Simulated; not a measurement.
# WHO (sextet): PBE, BLYP, r2SCAN, B97M-V, PBE0, B3LYP over vertical spin and charge gaps, def2-QZVPP

Aim: run WHO (sextet) with these functionals over vertical spin and charge gaps, and hold them against the top wave-function level at the same points.

Method: def2-QZVPP, all electrons in the functionals; program: unnamed code, Gaussian basis.

Plan: PBE, BLYP, r2SCAN, B97M-V, PBE0, B3LYP, at charge 0, sextet; charge 0, quartet; charge 0, octet; charge 1, quintet; charge 1, septet.

## 1. What is computed

The geometry is a PBE0/def2-TZVP stationary point (not a proven minimum). No spin-orbit coupling is included. Elements past krypton take def2 core potentials.

3 atoms, charge 0, spin multiplicity 6.

Atoms are counted from 1 here; the program's logs count them from 0.

Bond lengths: W1–O2 1.921 Å, O2–H3 0.962 Å. Angles: W1–O2–H3 119.2°.

No dispersion term is added; B97M-V holds VV10 nonlocal correlation. B3LYP takes the VWN-RPA correlation.

The geometry shown and the zero of energy belong to the point charge 0, sextet. The yardstick, UCCSD(T), and other wave-function levels (R restricted, U unrestricted, valence and pair active spaces) come from earlier runs.

## 2. PBE, charge 0, sextet

in.yaml reads:

```yaml
crystal:
  periodic: [false, false, false]
  atoms:
    - {symbol: W, position_ang: [0.000000, 0.005553, 0.165001]}
    - {symbol: O, position_ang: [0.000000, -0.108057, -1.752846]}
    - {symbol: H, position_ang: [0.000000, 0.702391, -2.271247]}
basis:
  gaussian: {orbitals: "def2-QZVPP.json"}
magnetization: {spin_polarized: true, initial_magnetization: 5}
hamiltonian: {xc: {name: PBE}}
output: {orbitals: {seedname: orbitals}}
```

Command:

```bash
> dft run in.yaml --threads 2 --pin off --events-out ev --progress --plain --max-ram 16896MiB --backend cuda --devices 0, --max-vram 18GiB
```

What it wrote (excerpt; [...] marks lines left out):

```text
Functional definition: PBE
  name "PBE"
  cite "Perdew, Burke & Ernzerhof, Phys. Rev. Lett. 77, 3865 (1996) doi:10.1103/PhysRevLett.77.3865"
  parent pbe
[...]
663 factors; their error is unknown
[...]
mean field -3886.32648049 eV, -142.8198639113 hartree, gradient 4.2e-5 eV, S^2 8.757766; 5 other end points of the search recorded, 0 dependent functions left out
reference -3886.32652618 eV, -142.8198655905 hartree; 14, 9 occupied and 154, 159 virtual orbitals, 663 factors
Total energy: -3886.32652618 eV, -142.8198655905 hartree
```

It took 3.1 s on 1 × H100 (card shared with other runs) with 2 threads of AMD EPYC 7R13, shared host; peak host memory 0.82 GiB.

From the report: ⟨S²⟩ of the determinant 8.758 (pure sextet: 8.75).

## 3. PBE, charge 0, quartet

Edit in.yaml of step 2 so:

```diff
@@ -8,3 +8,3 @@
   gaussian: {orbitals: "def2-QZVPP.json"}
-magnetization: {spin_polarized: true, initial_magnetization: 5}
+magnetization: {spin_polarized: true, initial_magnetization: 3}
 hamiltonian: {xc: {name: PBE}}
```

The command is unchanged.

What it wrote (excerpt; [...] marks lines left out):

```text
Functional definition: PBE
  name "PBE"
  cite "Perdew, Burke & Ernzerhof, Phys. Rev. Lett. 77, 3865 (1996) doi:10.1103/PhysRevLett.77.3865"
  parent pbe
[...]
663 factors; their error is unknown
[...]
mean field -3886.02985579 eV, -142.8089631545 hartree, gradient 4.8e-6 eV, S^2 3.977639; 18 other end points of the search recorded, 0 dependent functions left out
reference -3886.02989558 eV, -142.8089646168 hartree; 13, 10 occupied and 155, 158 virtual orbitals, 663 factors
Total energy: -3886.02989558 eV, -142.8089646168 hartree
```

It took 13 s on 1 × H100 (card shared with other runs) with 2 threads of AMD EPYC 7R13, shared host; peak host memory 0.87 GiB.

From the report: ⟨S²⟩ of the determinant 3.978 (pure quartet: 3.75).

From charge 0, sextet: +6.8 kcal/mol.

## 4. PBE, charge 0, octet

Edit in.yaml of step 3 so:

```diff
@@ -8,3 +8,3 @@
   gaussian: {orbitals: "def2-QZVPP.json"}
-magnetization: {spin_polarized: true, initial_magnetization: 3}
+magnetization: {spin_polarized: true, initial_magnetization: 7}
 hamiltonian: {xc: {name: PBE}}
```

Launched as before.

What it wrote (excerpt; [...] marks lines left out):

```text
Functional definition: PBE
  name "PBE"
  cite "Perdew, Burke & Ernzerhof, Phys. Rev. Lett. 77, 3865 (1996) doi:10.1103/PhysRevLett.77.3865"
  parent pbe
[...]
663 factors; their error is unknown
[...]
mean field -3880.06271801 eV, -142.5896748858 hartree, gradient 1.8e-5 eV, S^2 15.752622; 11 other end points of the search recorded, 0 dependent functions left out
reference -3880.06276298 eV, -142.5896765386 hartree; 15, 8 occupied and 153, 160 virtual orbitals, 663 factors
Total energy: -3880.06276298 eV, -142.5896765386 hartree
```

Run time: 4.5 s. Hardware: 1 × H100 (card shared with other runs) with 2 threads of AMD EPYC 7R13, shared host; peak host memory 0.84 GiB.

From the report: ⟨S²⟩ of the determinant 15.753 (pure octet: 15.75).

From charge 0, sextet: +144.4 kcal/mol.

## 5. PBE, charge 1, quintet

Edit in.yaml of step 4 so:

```diff
@@ -8,3 +8,4 @@
   gaussian: {orbitals: "def2-QZVPP.json"}
-magnetization: {spin_polarized: true, initial_magnetization: 7}
+total_charge: 1
+magnetization: {spin_polarized: true, initial_magnetization: 4}
 hamiltonian: {xc: {name: PBE}}
```

The command is unchanged.

What it wrote (excerpt; [...] marks lines left out):

```text
Functional definition: PBE
  name "PBE"
  cite "Perdew, Burke & Ernzerhof, Phys. Rev. Lett. 77, 3865 (1996) doi:10.1103/PhysRevLett.77.3865"
  parent pbe
[...]
663 factors; their error is unknown
[...]
mean field -3878.99629521 eV, -142.5504845708 hartree, gradient 9.5e-6 eV, S^2 6.033131; 9 other end points of the search recorded, 0 dependent functions left out
reference -3878.99633426 eV, -142.5504860059 hartree; 13, 9 occupied and 155, 159 virtual orbitals, 663 factors
Total energy: -3878.99633426 eV, -142.5504860059 hartree
```

It took 5.5 s on 1 × H100 (card shared with other runs) with 2 threads of AMD EPYC 7R13, shared host; peak host memory 0.84 GiB.

From the report: ⟨S²⟩ of the determinant 6.033 (pure quintet: 6.00).

From charge 0, sextet: +169.0 kcal/mol.

## 6. PBE, charge 1, septet

Edit in.yaml of step 5 so:

```diff
@@ -9,3 +9,3 @@
 total_charge: 1
-magnetization: {spin_polarized: true, initial_magnetization: 4}
+magnetization: {spin_polarized: true, initial_magnetization: 6}
 hamiltonian: {xc: {name: PBE}}
```

Launched as before.

What it wrote (excerpt; [...] marks lines left out):

```text
Functional definition: PBE
  name "PBE"
  cite "Perdew, Burke & Ernzerhof, Phys. Rev. Lett. 77, 3865 (1996) doi:10.1103/PhysRevLett.77.3865"
  parent pbe
[...]
663 factors; their error is unknown
[...]
mean field -3874.77953630 eV, -142.3955215390 hartree, gradient 3.3e-5 eV, S^2 12.003350; 4 other end points of the search recorded, 0 dependent functions left out
reference -3874.77958138 eV, -142.3955231957 hartree; 14, 8 occupied and 154, 160 virtual orbitals, 663 factors
Total energy: -3874.77958138 eV, -142.3955231957 hartree
```

Run time: 2.6 s. Hardware: 1 × H100 (card shared with other runs) with 2 threads of AMD EPYC 7R13, shared host; peak host memory 0.83 GiB.

From the report: ⟨S²⟩ of the determinant 12.003 (pure septet: 12.00).

From charge 0, sextet: +266.3 kcal/mol.

## 7. BLYP, charge 0, sextet

Edit in.yaml of step 6 so:

```diff
@@ -8,5 +8,3 @@
   gaussian: {orbitals: "def2-QZVPP.json"}
-total_charge: 1
-magnetization: {spin_polarized: true, initial_magnetization: 6}
-hamiltonian: {xc: {name: PBE}}
-output: {orbitals: {seedname: orbitals}}
+magnetization: {spin_polarized: true, initial_magnetization: 5}
+hamiltonian: {xc: {name: BLYP}}
```

Launched as before.

What it wrote (excerpt; [...] marks lines left out):

```text
Functional definition: BLYP
  name "BLYP"
  cite "Becke, Phys. Rev. A 38, 3098 (1988) doi:10.1103/PhysRevA.38.3098"
  cite "Lee, Yang & Parr, Phys. Rev. B 37, 785 (1988) doi:10.1103/PhysRevB.37.785"
[...]
663 factors; their error is unknown
[...]
mean field -3886.61092830 eV, -142.8303171755 hartree, gradient 3.0e-5 eV, S^2 8.754055; 5 other end points of the search recorded, 0 dependent functions left out
reference -3886.61119256 eV, -142.8303268871 hartree; 14, 9 occupied and 154, 159 virtual orbitals, 663 factors
Total energy: -3886.61119256 eV, -142.8303268871 hartree
```

It took 2.6 s on 1 × H100 (card shared with other runs) with 2 threads of AMD EPYC 7R13, shared host; peak host memory 0.82 GiB.

From the report: ⟨S²⟩ of the determinant 8.754 (pure sextet: 8.75).

## 8. BLYP, charge 0, quartet

Edit in.yaml of step 7 so:

```diff
@@ -8,3 +8,3 @@
   gaussian: {orbitals: "def2-QZVPP.json"}
-magnetization: {spin_polarized: true, initial_magnetization: 5}
+magnetization: {spin_polarized: true, initial_magnetization: 3}
 hamiltonian: {xc: {name: BLYP}}
```

Same command.

What it wrote (excerpt; [...] marks lines left out):

```text
Functional definition: BLYP
  name "BLYP"
  cite "Becke, Phys. Rev. A 38, 3098 (1988) doi:10.1103/PhysRevA.38.3098"
  cite "Lee, Yang & Parr, Phys. Rev. B 37, 785 (1988) doi:10.1103/PhysRevB.37.785"
[...]
663 factors; their error is unknown
[...]
mean field -3886.74705670 eV, -142.8353198020 hartree, gradient 1.6e-6 eV, S^2 3.789747; 10 other end points of the search recorded, 0 dependent functions left out
reference -3886.74731490 eV, -142.8353292908 hartree; 13, 10 occupied and 155, 158 virtual orbitals, 663 factors
Total energy: -3886.74731490 eV, -142.8353292908 hartree
```

Wall time 8 s (1 × H100 (card shared with other runs) with 2 threads of AMD EPYC 7R13, shared host); peak host memory 0.85 GiB.

From the report: ⟨S²⟩ of the determinant 3.790 (pure quartet: 3.75).

From charge 0, sextet: -3.1 kcal/mol.

## 9. BLYP, charge 0, octet

Edit in.yaml of step 8 so:

```diff
@@ -8,3 +8,3 @@
   gaussian: {orbitals: "def2-QZVPP.json"}
-magnetization: {spin_polarized: true, initial_magnetization: 3}
+magnetization: {spin_polarized: true, initial_magnetization: 7}
 hamiltonian: {xc: {name: BLYP}}
```

Launched as before.

What it wrote (excerpt; [...] marks lines left out):

```text
Functional definition: BLYP
  name "BLYP"
  cite "Becke, Phys. Rev. A 38, 3098 (1988) doi:10.1103/PhysRevA.38.3098"
  cite "Lee, Yang & Parr, Phys. Rev. B 37, 785 (1988) doi:10.1103/PhysRevB.37.785"
[...]
663 factors; their error is unknown
[...]
mean field -3880.15275996 eV, -142.5929838665 hartree, gradient 8.6e-6 eV, S^2 15.752003; 13 other end points of the search recorded, 0 dependent functions left out
reference -3880.15302998 eV, -142.5929937895 hartree; 15, 8 occupied and 153, 160 virtual orbitals, 663 factors
Total energy: -3880.15302998 eV, -142.5929937895 hartree
```

It took 4.8 s on 1 × H100 (card shared with other runs) with 2 threads of AMD EPYC 7R13, shared host; peak host memory 0.83 GiB.

From the report: ⟨S²⟩ of the determinant 15.752 (pure octet: 15.75).

From charge 0, sextet: +148.9 kcal/mol.

## 10. BLYP, charge 1, quintet

Edit in.yaml of step 9 so:

```diff
@@ -8,3 +8,4 @@
   gaussian: {orbitals: "def2-QZVPP.json"}
-magnetization: {spin_polarized: true, initial_magnetization: 7}
+total_charge: 1
+magnetization: {spin_polarized: true, initial_magnetization: 4}
 hamiltonian: {xc: {name: BLYP}}
```

Same command.

What it wrote (excerpt; [...] marks lines left out):

```text
Functional definition: BLYP
  name "BLYP"
  cite "Becke, Phys. Rev. A 38, 3098 (1988) doi:10.1103/PhysRevA.38.3098"
  cite "Lee, Yang & Parr, Phys. Rev. B 37, 785 (1988) doi:10.1103/PhysRevB.37.785"
[...]
663 factors; their error is unknown
[...]
mean field -3879.50934560 eV, -142.5693388250 hartree, gradient 2.9e-5 eV, S^2 6.018888; 9 other end points of the search recorded, 0 dependent functions left out
reference -3879.50960033 eV, -142.5693481861 hartree; 13, 9 occupied and 155, 159 virtual orbitals, 663 factors
Total energy: -3879.50960033 eV, -142.5693481861 hartree
```

It took 6.5 s on 1 × H100 (card shared with other runs) with 2 threads of AMD EPYC 7R13, shared host; peak host memory 0.83 GiB.

From the report: ⟨S²⟩ of the determinant 6.019 (pure quintet: 6.00).

From charge 0, sextet: +163.8 kcal/mol.

## 11. BLYP, charge 1, septet

Edit in.yaml of step 10 so:

```diff
@@ -9,3 +9,3 @@
 total_charge: 1
-magnetization: {spin_polarized: true, initial_magnetization: 4}
+magnetization: {spin_polarized: true, initial_magnetization: 6}
 hamiltonian: {xc: {name: BLYP}}
```

Same command.

What it wrote (excerpt; [...] marks lines left out):

```text
Functional definition: BLYP
  name "BLYP"
  cite "Becke, Phys. Rev. A 38, 3098 (1988) doi:10.1103/PhysRevA.38.3098"
  cite "Lee, Yang & Parr, Phys. Rev. B 37, 785 (1988) doi:10.1103/PhysRevB.37.785"
[...]
663 factors; their error is unknown
[...]
mean field -3875.10384556 eV, -142.4074396848 hartree, gradient 9.3e-6 eV, S^2 12.002346; 4 other end points of the search recorded, 0 dependent functions left out
reference -3875.10411200 eV, -142.4074494761 hartree; 14, 8 occupied and 154, 160 virtual orbitals, 663 factors
Total energy: -3875.10411200 eV, -142.4074494761 hartree
```

It took 2.5 s on 1 × H100 (card shared with other runs) with 2 threads of AMD EPYC 7R13, shared host; peak host memory 0.83 GiB.

From the report: ⟨S²⟩ of the determinant 12.002 (pure septet: 12.00).

From charge 0, sextet: +265.4 kcal/mol.

## 12. r2SCAN, charge 0, sextet

Edit in.yaml of step 11 so:

```diff
@@ -8,4 +8,3 @@
   gaussian: {orbitals: "def2-QZVPP.json"}
-total_charge: 1
-magnetization: {spin_polarized: true, initial_magnetization: 6}
-hamiltonian: {xc: {name: BLYP}}
+magnetization: {spin_polarized: true, initial_magnetization: 5}
+hamiltonian: {xc: {name: r2SCAN}}
```

Launched as before.

What it wrote (excerpt; [...] marks lines left out):

```text
Functional definition: r2SCAN
  name "r2SCAN"
  cite "Furness, Kaplan, Ning, Perdew & Sun, J. Phys. Chem. Lett. 11, 8208 (2020) doi:10.1021/acs.jpclett.0c02405"
  cite "Furness, Kaplan, Ning, Perdew & Sun, J. Phys. Chem. Lett. 11, 9248 (2020) doi:10.1021/acs.jpclett.0c03077"
  parent r2scan
[...]
663 factors; their error is unknown
[...]
mean field -3887.74388634 eV, -142.8719526155 hartree, gradient 5.4e-5 eV, S^2 8.761445; 4 other end points of the search recorded, 0 dependent functions left out
reference -3887.74390620 eV, -142.8719533455 hartree; 14, 9 occupied and 154, 159 virtual orbitals, 663 factors
Total energy: -3887.74390620 eV, -142.8719533455 hartree
```

It took 3.3 s on 1 × H100 (card shared with other runs) with 2 threads of AMD EPYC 7R13, shared host; peak host memory 0.86 GiB.

From the report: ⟨S²⟩ of the determinant 8.761 (pure sextet: 8.75).

## 13. r2SCAN, charge 0, quartet

Edit in.yaml of step 12 so:

```diff
@@ -8,3 +8,3 @@
   gaussian: {orbitals: "def2-QZVPP.json"}
-magnetization: {spin_polarized: true, initial_magnetization: 5}
+magnetization: {spin_polarized: true, initial_magnetization: 3}
 hamiltonian: {xc: {name: r2SCAN}}
```

Same command.

What it wrote (excerpt; [...] marks lines left out):

```text
Functional definition: r2SCAN
  name "r2SCAN"
  cite "Furness, Kaplan, Ning, Perdew & Sun, J. Phys. Chem. Lett. 11, 8208 (2020) doi:10.1021/acs.jpclett.0c02405"
  cite "Furness, Kaplan, Ning, Perdew & Sun, J. Phys. Chem. Lett. 11, 9248 (2020) doi:10.1021/acs.jpclett.0c03077"
  parent r2scan
[...]
663 factors; their error is unknown
[...]
mean field -3887.17847078 eV, -142.8511739769 hartree, gradient 9.5e-6 eV, S^2 4.359832; 18 other end points of the search recorded, 0 dependent functions left out
reference -3887.17849389 eV, -142.8511748261 hartree; 13, 10 occupied and 155, 158 virtual orbitals, 663 factors
Total energy: -3887.17849389 eV, -142.8511748261 hartree
```

Run time: 13 s. Hardware: 1 × H100 (card shared with other runs) with 2 threads of AMD EPYC 7R13, shared host; peak host memory 0.89 GiB.

From the report: ⟨S²⟩ of the determinant 4.360 (pure quartet: 3.75). The determinant of r2SCAN (⟨S²⟩ 4.36) is far from a pure spin state, so its energy mixes those of several spin states; that is harmless only where they are near-degenerate.

From charge 0, sextet: +13.0 kcal/mol.

## 14. r2SCAN, charge 0, octet

Edit in.yaml of step 13 so:

```diff
@@ -8,3 +8,3 @@
   gaussian: {orbitals: "def2-QZVPP.json"}
-magnetization: {spin_polarized: true, initial_magnetization: 3}
+magnetization: {spin_polarized: true, initial_magnetization: 7}
 hamiltonian: {xc: {name: r2SCAN}}
```

Same command.

What it wrote (excerpt; [...] marks lines left out):

```text
Functional definition: r2SCAN
  name "r2SCAN"
  cite "Furness, Kaplan, Ning, Perdew & Sun, J. Phys. Chem. Lett. 11, 8208 (2020) doi:10.1021/acs.jpclett.0c02405"
  cite "Furness, Kaplan, Ning, Perdew & Sun, J. Phys. Chem. Lett. 11, 9248 (2020) doi:10.1021/acs.jpclett.0c03077"
  parent r2scan
[...]
663 factors; their error is unknown
[...]
mean field -3881.76329245 eV, -142.6521698439 hartree, gradient 1.2e-5 eV, S^2 15.755518; 6 other end points of the search recorded, 0 dependent functions left out
reference -3881.76331307 eV, -142.6521706016 hartree; 15, 8 occupied and 153, 160 virtual orbitals, 663 factors
Total energy: -3881.76331307 eV, -142.6521706016 hartree
```

Wall time 6.5 s (1 × H100 (card shared with other runs) with 2 threads of AMD EPYC 7R13, shared host); peak host memory 0.88 GiB.

From the report: ⟨S²⟩ of the determinant 15.756 (pure octet: 15.75).

From charge 0, sextet: +137.9 kcal/mol.

## 15. r2SCAN, charge 1, quintet

Edit in.yaml of step 14 so:

```diff
@@ -8,3 +8,4 @@
   gaussian: {orbitals: "def2-QZVPP.json"}
-magnetization: {spin_polarized: true, initial_magnetization: 7}
+total_charge: 1
+magnetization: {spin_polarized: true, initial_magnetization: 4}
 hamiltonian: {xc: {name: r2SCAN}}
```

Same command.

What it wrote (excerpt; [...] marks lines left out):

```text
Functional definition: r2SCAN
  name "r2SCAN"
  cite "Furness, Kaplan, Ning, Perdew & Sun, J. Phys. Chem. Lett. 11, 8208 (2020) doi:10.1021/acs.jpclett.0c02405"
  cite "Furness, Kaplan, Ning, Perdew & Sun, J. Phys. Chem. Lett. 11, 9248 (2020) doi:10.1021/acs.jpclett.0c03077"
  parent r2scan
[...]
663 factors; their error is unknown
[...]
mean field -3880.31813375 eV, -142.5990612413 hartree, gradient 2.1e-5 eV, S^2 6.046833; 10 other end points of the search recorded, 0 dependent functions left out
reference -3880.31814562 eV, -142.5990616775 hartree; 13, 9 occupied and 155, 159 virtual orbitals, 663 factors
Total energy: -3880.31814562 eV, -142.5990616775 hartree
```

It took 6 s on 1 × H100 (card shared with other runs) with 2 threads of AMD EPYC 7R13, shared host; peak host memory 0.86 GiB.

From the report: ⟨S²⟩ of the determinant 6.047 (pure quintet: 6.00).

From charge 0, sextet: +171.2 kcal/mol.

## 16. r2SCAN, charge 1, septet

Edit in.yaml of step 15 so:

```diff
@@ -9,3 +9,3 @@
 total_charge: 1
-magnetization: {spin_polarized: true, initial_magnetization: 4}
+magnetization: {spin_polarized: true, initial_magnetization: 6}
 hamiltonian: {xc: {name: r2SCAN}}
```

The command is unchanged.

What it wrote (excerpt; [...] marks lines left out):

```text
Functional definition: r2SCAN
  name "r2SCAN"
  cite "Furness, Kaplan, Ning, Perdew & Sun, J. Phys. Chem. Lett. 11, 8208 (2020) doi:10.1021/acs.jpclett.0c02405"
  cite "Furness, Kaplan, Ning, Perdew & Sun, J. Phys. Chem. Lett. 11, 9248 (2020) doi:10.1021/acs.jpclett.0c03077"
  parent r2scan
[...]
663 factors; their error is unknown
[...]
mean field -3876.52331394 eV, -142.4596041854 hartree, gradient 2.2e-5 eV, S^2 12.006414; 1 other end points of the search recorded, 0 dependent functions left out
reference -3876.52332740 eV, -142.4596046802 hartree; 14, 8 occupied and 154, 160 virtual orbitals, 663 factors
Total energy: -3876.52332740 eV, -142.4596046802 hartree
```

It took 2.1 s on 1 × H100 (card shared with other runs) with 2 threads of AMD EPYC 7R13, shared host; peak host memory 0.85 GiB.

From the report: ⟨S²⟩ of the determinant 12.006 (pure septet: 12.00).

From charge 0, sextet: +258.8 kcal/mol.

## 17. B97M-V, charge 0, sextet

Edit in.yaml of step 16 so:

```diff
@@ -8,4 +8,3 @@
   gaussian: {orbitals: "def2-QZVPP.json"}
-total_charge: 1
-magnetization: {spin_polarized: true, initial_magnetization: 6}
-hamiltonian: {xc: {name: r2SCAN}}
+magnetization: {spin_polarized: true, initial_magnetization: 5}
+hamiltonian: {xc: {name: B97M-V}}
```

Same command.

What it wrote (excerpt; [...] marks lines left out):

```text
Functional definition: B97M-V
  name "B97M-V"
  cite "Mardirossian & Head-Gordon, J. Chem. Phys. 142, 074111 (2015) doi:10.1063/1.4907719"
  cite "Becke, J. Chem. Phys. 107, 8554 (1997) doi:10.1063/1.475007"
  cite "Vydrov & Van Voorhis, J. Chem. Phys. 133, 244103 (2010) doi:10.1063/1.3521275"
  # Of w^i u^j: cxij and so on, Table III.
[...]
  gx(w, u) = cx00 + cx01*u + cx02*u^2 + (cx10 + cx11*u)*w
[...]
  gos(w, u) = cos00 + cos01*u + cos03*u^3 + cos10*w + cos32*w^3*u^2
[...]
      + integral(e_c_pw_mod_opposite_spin*gos(b97_w_opposite, b97_u_opposite)) + vv10(b, c)
663 factors; their error is unknown
[...]
mean field -3886.73360805 eV, -142.8348255732 hartree, gradient 6.7e-5 eV, S^2 8.761965; 4 other end points of the search recorded, 0 dependent functions left out
reference -3886.73367435 eV, -142.8348280096 hartree; 14, 9 occupied and 154, 159 virtual orbitals, 663 factors
Total energy: -3886.73367435 eV, -142.8348280096 hartree
```

Wall time 8.5 s (1 × H100 (card shared with other runs) with 2 threads of AMD EPYC 7R13, shared host); peak host memory 0.95 GiB.

From the report: ⟨S²⟩ of the determinant 8.762 (pure sextet: 8.75).

## 18. B97M-V, charge 0, quartet

Edit in.yaml of step 17 so:

```diff
@@ -8,3 +8,3 @@
   gaussian: {orbitals: "def2-QZVPP.json"}
-magnetization: {spin_polarized: true, initial_magnetization: 5}
+magnetization: {spin_polarized: true, initial_magnetization: 3}
 hamiltonian: {xc: {name: B97M-V}}
```

Launched as before.

What it wrote (excerpt; [...] marks lines left out):

```text
Functional definition: B97M-V
  name "B97M-V"
  cite "Mardirossian & Head-Gordon, J. Chem. Phys. 142, 074111 (2015) doi:10.1063/1.4907719"
  cite "Becke, J. Chem. Phys. 107, 8554 (1997) doi:10.1063/1.475007"
  cite "Vydrov & Van Voorhis, J. Chem. Phys. 133, 244103 (2010) doi:10.1063/1.3521275"
  # Of w^i u^j: cxij and so on, Table III.
[...]
  gx(w, u) = cx00 + cx01*u + cx02*u^2 + (cx10 + cx11*u)*w
[...]
  gos(w, u) = cos00 + cos01*u + cos03*u^3 + cos10*w + cos32*w^3*u^2
[...]
      + integral(e_c_pw_mod_opposite_spin*gos(b97_w_opposite, b97_u_opposite)) + vv10(b, c)
663 factors; their error is unknown
[...]
mean field -3886.30079273 eV, -142.8189199037 hartree, gradient 7.2e-6 eV, S^2 3.862625; 18 other end points of the search recorded, 0 dependent functions left out
reference -3886.30085162 eV, -142.8189220677 hartree; 13, 10 occupied and 155, 158 virtual orbitals, 663 factors
Total energy: -3886.30085162 eV, -142.8189220677 hartree
```

Run time: 24 s. Hardware: 1 × H100 (card shared with other runs) with 2 threads of AMD EPYC 7R13, shared host; peak host memory 0.97 GiB.

From the report: ⟨S²⟩ of the determinant 3.863 (pure quartet: 3.75).

From charge 0, sextet: +10.0 kcal/mol.

[end of part 1 of 2]
